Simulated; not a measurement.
**The series with 19 electrons, Pu⁷⁵⁺ to Og⁹⁹⁺**

Aim: how levels and radii change as the nucleus grows at a fixed number of electrons, all in [Ar] 3d1.

The numbers are computed with a radial shooting solver on a logarithmic mesh, Libxc functionals (scalar-relativistic Kohn-Sham, r2SCAN, spin-unpolarised, spherical densities, finite nucleus), except any that are marked as measured or tabulated.

## 1. The system

| Property | Result |
| --- | --- |
| electrons | 19 |
| ions | Pu⁷⁵⁺, Cm⁷⁷⁺, Cf⁷⁹⁺, Fm⁸¹⁺, No⁸³⁺, Rf⁸⁵⁺, Sg⁸⁷⁺, Hs⁸⁹⁺, Ds⁹¹⁺, Cn⁹³⁺, Fl⁹⁵⁺, Lv⁹⁷⁺, Og⁹⁹⁺ |
| configuration | [Ar] 3d1 |

Outer shells as boxes (Hund's rule):

[Ar] 3d1
```
[Ar] core
3d [↑ ][  ][  ][  ][  ]
```

In the logs a row gives level, spin channel, occupation and eigenvalue; Etot, Ekin, Encl (electron-nucleus), Eh (Hartree) and Exc are energies, all in hartree; err is the last residual, it the number of iterations.

## 2. Pu⁷⁵⁺

The run's settings:

```text
Z 94
configuration [Ar] 3d1
relativity scalar-relativistic
functional r2scan,r2scan
spin unpolarised
nucleus finite rms 5.8948 fm
c 137.035999084
```

Command:

```
$ python run_ks.py task.json out
```

This one command runs every case of the session in turn.

What it wrote:

```text
1s      1   2.0000       -4732.15881587
2s      1   2.0000       -1079.74774569
2p      1   6.0000        -931.77758318
3s      1   2.0000        -420.69178389
3p      1   6.0000        -378.25360269
3d      1   1.0000        -348.34012827
Etot -22735.36008610123
Ekin 28036.471411939794
Encl -52678.879911089556
Eh 2158.315570225242
Exc -251.26715717670896
err 5.061455931597044e-06
it 10
```

The top filled level is 3d, -9478.8 eV.

From the orbitals of this run (lengths in bohr):

```
level  occupation  energy (eV)      <r>  outermost maximum (interpolated)  90 % within  nodes
   1s           2      -128769  0.01322                           0.00781       0.0245      0
   2s           2       -29381  0.05509                            0.0466       0.0860      1
   2p           6       -25355  0.05150                            0.0400       0.0841      0
   3s           2     -11447.6   0.1360                             0.128        0.199      2
   3p           6     -10292.8   0.1382                             0.130        0.205      1
   3d           1      -9478.8   0.1237                             0.105        0.188      0
```

The radial density on a logarithmic grid:

```
r (bohr)  4πr²ρ (e/bohr)
0.000534           10.67
0.000735           16.46
 0.00101           24.96
 0.00139           37.06
 0.00194           53.92
 0.00267           74.73
 0.00367           98.22
 0.00506           120.3
 0.00696           134.3
 0.00959           134.6
  0.0132           123.9
  0.0183           119.0
  0.0252           139.2
  0.0348           169.0
  0.0479           156.3
  0.0659           97.66
  0.0908           73.62
   0.125           84.99
   0.174           49.56
   0.239           9.449
   0.329          0.4251
```

## 3. Cm⁷⁷⁺

The run's settings:

```text
Z 96
configuration [Ar] 3d1
relativity scalar-relativistic
functional r2scan,r2scan
spin unpolarised
nucleus finite rms 5.8153 fm
c 137.035999084
```

What it wrote:

```text
1s      1   2.0000       -4982.67240354
2s      1   2.0000       -1142.78519802
2p      1   6.0000        -979.46622725
3s      1   2.0000        -445.17259554
3p      1   6.0000        -398.47763989
3d      1   1.0000        -366.59020834
Etot -23896.60337759119
Ekin 29839.22938784582
Encl -55697.52647716558
Eh 2220.739296871079
Exc -259.0455851425111
err 4.904548637019046e-06
it 10
```

Wall time 0.09 s (1 thread of Arm Neoverse N1, shared host); peak memory 0.23 GiB.

The top filled level is 3d, -9975.4 eV.

## 4. Cf⁷⁹⁺

The run's settings:

```text
Z 98
configuration [Ar] 3d1
relativity scalar-relativistic
functional r2scan,r2scan
spin unpolarised
nucleus finite rms 5.8435 fm
c 137.035999084
```

What it wrote:

```text
1s      1   2.0000       -5243.18586195
2s      1   2.0000       -1208.73344813
2p      1   6.0000       -1028.54303479
3s      1   2.0000        -470.68081524
3p      1   6.0000        -419.31070631
3d      1   1.0000        -385.32556027
Etot -25099.27133717034
Ekin 31754.110405755644
Encl -58870.666982535186
Eh 2284.319547000722
Exc -267.0343073915209
err 9.79202552084087e-06
it 9
```

It took 0.08 s on 1 thread of Arm Neoverse N1, shared host; peak memory 0.23 GiB.

3d is the highest filled level (-10485.2 eV).

## 5. Fm⁸¹⁺

The run's settings:

```text
Z 100
configuration [Ar] 3d1
relativity scalar-relativistic
functional r2scan,r2scan
spin unpolarised
nucleus finite rms 5.8852 fm
c 137.035999084
```

What it wrote:

```text
1s      1   2.0000       -5514.43047565
2s      1   2.0000       -1277.80797264
2p      1   6.0000       -1079.02678406
3s      1   2.0000        -497.27847057
3p      1   6.0000        -440.76149519
3d      1   1.0000        -404.54810192
Etot -26345.637382614063
Ekin 33794.75565376941
Encl -62214.2900138059
Eh 2349.15377814185
Exc -275.2568007194268
err 9.496577178493117e-06
it 9
```

Run time: 0.09 s. Hardware: 1 thread of Arm Neoverse N1, shared host; peak memory 0.23 GiB.

Highest occupied level: 3d at -11008.3 eV.

## 6. No⁸³⁺

The run's settings:

```text
Z 102
configuration [Ar] 3d1
relativity scalar-relativistic
functional r2scan,r2scan
spin unpolarised
nucleus finite rms 5.8989 fm
c 137.035999084
```

What it wrote:

```text
1s      1   2.0000       -5797.16876749
2s      1   2.0000       -1350.24254770
2p      1   6.0000       -1130.93704197
3s      1   2.0000        -525.03265505
3p      1   6.0000        -462.83906780
3d      1   1.0000        -424.25983073
Etot -27638.09514059266
Ekin 35976.25010032032
Encl -65745.9509894757
Eh 2415.343991498341
Exc -283.73824293561336
err 9.21224160682649e-06
it 9
```

It took 0.08 s on 1 thread of Arm Neoverse N1, shared host; peak memory 0.23 GiB.

Highest occupied level: 3d at -11544.7 eV.

## 7. Rf⁸⁵⁺

The run's settings:

```text
Z 104
configuration [Ar] 3d1
relativity scalar-relativistic
functional r2scan,r2scan
spin unpolarised
nucleus finite rms 5.9532 fm
c 137.035999084
```

What it wrote:

```text
1s      1   2.0000       -6091.78140643
2s      1   2.0000       -1426.20894005
2p      1   6.0000       -1184.29624931
3s      1   2.0000        -553.99392255
3p      1   6.0000        -485.55344242
3d      1   1.0000        -444.46327910
Etot -28978.103716233807
Ekin 38307.71725103556
Encl -69476.27897128361
Eh 2482.951649699726
Exc -292.4936456854864
err 8.944616651542252e-06
it 9
```

It took 0.09 s on 1 thread of Arm Neoverse N1, shared host; peak memory 0.23 GiB.

The top filled level is 3d, -12094.5 eV.

## 8. Sg⁸⁷⁺

The run's settings:

```text
Z 106
configuration [Ar] 3d1
relativity scalar-relativistic
functional r2scan,r2scan
spin unpolarised
nucleus finite rms 5.9666 fm
c 137.035999084
```

What it wrote:

```text
1s      1   2.0000       -6399.40858329
2s      1   2.0000       -1506.03815910
2p      1   6.0000       -1239.12410904
3s      1   2.0000        -584.25552858
3p      1   6.0000        -508.91406389
3d      1   1.0000        -465.16028554
Etot -30369.101873825257
Ekin 40812.54266680229
Encl -73432.20680246719
Eh 2552.123332495959
Exc -301.5610706563168
err 8.68693317257477e-06
it 9
```

It took 0.09 s on 1 thread of Arm Neoverse N1, shared host; peak memory 0.23 GiB.

The top filled level is 3d, -12657.7 eV.

## 9. Hs⁸⁹⁺

Input: that of step 8 with these lines changed.

```diff
@@ -1,2 +1,2 @@
-Z 106
+Z 108
 configuration [Ar] 3d1
```

What it wrote:

```text
1s      1   2.0000       -6720.80825274
2s      1   2.0000       -1590.00266093
2p      1   6.0000       -1295.44332097
3s      1   2.0000        -615.89498210
3p      1   6.0000        -532.93138119
3d      1   1.0000        -486.35324154
Etot -31813.60304955465
Ekin 43508.53190382081
Encl -77634.13169699308
Eh 2622.965667129034
Exc -310.9689235114184
err 8.438984629275999e-06
it 9
```

It took 0.09 s on 1 thread of Arm Neoverse N1, shared host; peak memory 0.23 GiB.

Highest occupied level: 3d at -13234.3 eV.

## 10. Ds⁹¹⁺

The run's settings:

```text
Z 110
configuration [Ar] 3d1
relativity scalar-relativistic
functional r2scan,r2scan
spin unpolarised
nucleus finite rms 6.0522 fm
c 137.035999084
```

What it wrote:

```text
1s      1   2.0000       -7056.05535056
2s      1   2.0000       -1678.24329437
2p      1   6.0000       -1353.28104956
3s      1   2.0000        -648.95415070
3p      1   6.0000        -557.61727049
3d      1   1.0000        -508.04538143
Etot -33312.38920914203
Ekin 46400.55829719413
Encl -82087.73296418876
Eh 2695.511539875638
Exc -320.72608202303815
err 8.202351635000554e-06
it 9
```

Wall time 0.09 s (1 thread of Arm Neoverse N1, shared host); peak memory 0.23 GiB.

3d is the highest filled level (-13824.6 eV).

## 11. Cn⁹³⁺

The run's settings:

```text
Z 112
configuration [Ar] 3d1
relativity scalar-relativistic
functional r2scan,r2scan
spin unpolarised
nucleus finite rms 6.0716 fm
c 137.035999084
```

What it wrote:

```text
1s      1   2.0000       -7407.40211782
2s      1   2.0000       -1771.37112085
2p      1   6.0000       -1412.65509306
3s      1   2.0000        -683.60107319
3p      1   6.0000        -582.98122166
3d      1   1.0000        -530.23783908
Etot -34871.937662055
Ekin 49537.65108228932
Encl -86848.71720867329
Eh 2770.037629899977
Exc -330.90916557101065
err 7.974498558103183e-06
it 9
```

Wall time 0.09 s (1 thread of Arm Neoverse N1, shared host); peak memory 0.23 GiB.

3d is the highest filled level (-14428.5 eV).

## 12. Fl⁹⁵⁺

The run's settings:

```text
Z 114
configuration [Ar] 3d1
relativity scalar-relativistic
functional r2scan,r2scan
spin unpolarised
nucleus finite rms 6.1036 fm
c 137.035999084
```

What it wrote:

```text
1s      1   2.0000       -7775.31313249
2s      1   2.0000       -1869.64273523
2p      1   6.0000       -1473.59329425
3s      1   2.0000        -719.90791968
3p      1   6.0000        -609.03570864
3d      1   1.0000        -552.93377761
Etot -36494.15239296507
Ekin 52935.121786850876
Encl -91934.35675954542
Eh 2846.625502811189
Exc -341.54292308171705
err 7.75236918479278e-06
it 9
```

Run time: 0.09 s. Hardware: 1 thread of Arm Neoverse N1, shared host; peak memory 0.23 GiB.

3d is the highest filled level (-15046.1 eV).

## 13. Lv⁹⁷⁺

The run's settings:

```text
Z 116
configuration [Ar] 3d1
relativity scalar-relativistic
functional r2scan,r2scan
spin unpolarised
nucleus finite rms 6.1226 fm
c 137.035999084
```

What it wrote:

```text
1s      1   2.0000       -8161.37710309
2s      1   2.0000       -1973.57479470
2p      1   6.0000       -1536.11949597
3s      1   2.0000        -758.01608714
3p      1   6.0000        -635.79231731
3d      1   1.0000        -576.13540383
Etot -38183.92965788741
Ekin 56633.01134424422
Encl -97389.7368481929
Eh 2925.485393366779
Exc -352.689547305514
err 7.535787807060073e-06
it 9
```

Run time: 0.09 s. Hardware: 1 thread of Arm Neoverse N1, shared host; peak memory 0.23 GiB.

Highest occupied level: 3d at -15677.4 eV.

## 14. Og⁹⁹⁺

The run's settings:

```text
Z 118
configuration [Ar] 3d1
relativity scalar-relativistic
functional r2scan,r2scan
spin unpolarised
nucleus finite rms 6.1352 fm
c 137.035999084
```

What it wrote:

```text
1s      1   2.0000       -8567.00278941
2s      1   2.0000       -2083.66868926
2p      1   6.0000       -1600.25999480
3s      1   2.0000        -798.06177847
3p      1   6.0000        -663.26354241
3d      1   1.0000        -599.84532955
Etot -39945.77024022517
Ekin 60670.02085327465
Encl -103258.19358511784
Eh 3006.8117809932164
Exc -364.4092893751848
err 7.325405968511356e-06
it 9
```

It took 0.09 s on 1 thread of Arm Neoverse N1, shared host; peak memory 0.23 GiB.

3d is the highest filled level (-16322.6 eV).

## 15. Summary of results

```
  ion  E (hartree)  ε(2s) (eV)  ε(2p) (eV)  ε(3s) (eV)  ε(3p) (eV)  ε(3d) (eV)  <r>(3d) (bohr)
Pu⁷⁵⁺  -22735.3601      -29381      -25355    -11447.6    -10292.8     -9478.8          0.1237
Cm⁷⁷⁺  -23896.6034      -31097      -26653    -12113.8    -10843.1     -9975.4          0.1206
Cf⁷⁹⁺  -25099.2713      -32891      -27988    -12807.9    -11410.0    -10485.2          0.1176
Fm⁸¹⁺  -26345.6374      -34771      -29362    -13531.6    -11993.7    -11008.3          0.1148
No⁸³⁺  -27638.0951      -36742      -30774    -14286.9    -12594.5    -11544.7          0.1121
Rf⁸⁵⁺  -28978.1037      -38809      -32226    -15074.9    -13212.6    -12094.5          0.1096
Sg⁸⁷⁺  -30369.1019      -40981      -33718    -15898.4    -13848.3    -12657.7          0.1071
Hs⁸⁹⁺  -31813.6030      -43266      -35251    -16759.4    -14501.8    -13234.3          0.1047
Ds⁹¹⁺  -33312.3892      -45667      -36825    -17658.9    -15173.5    -13824.6          0.1025
Cn⁹³⁺  -34871.9377      -48201      -38440    -18601.7    -15863.7    -14428.5          0.1003
Fl⁹⁵⁺  -36494.1524      -50876      -40099    -19589.7    -16572.7    -15046.1         0.09815
Lv⁹⁷⁺  -38183.9297      -53704      -41800      -20627    -17300.8    -15677.4         0.09612
Og⁹⁹⁺  -39945.7702      -56700      -43545      -21716    -18048.3    -16322.6         0.09417
```

What this shows: Between Pu⁷⁵⁺ and Og⁹⁹⁺, 3d binds 1.72 times more strongly and its mean radius falls by a factor 1.31. The order of these tabulated levels, which need not hold every outer shell, does not change along the series. The configuration is held, so it need not be the ground state of every ion.
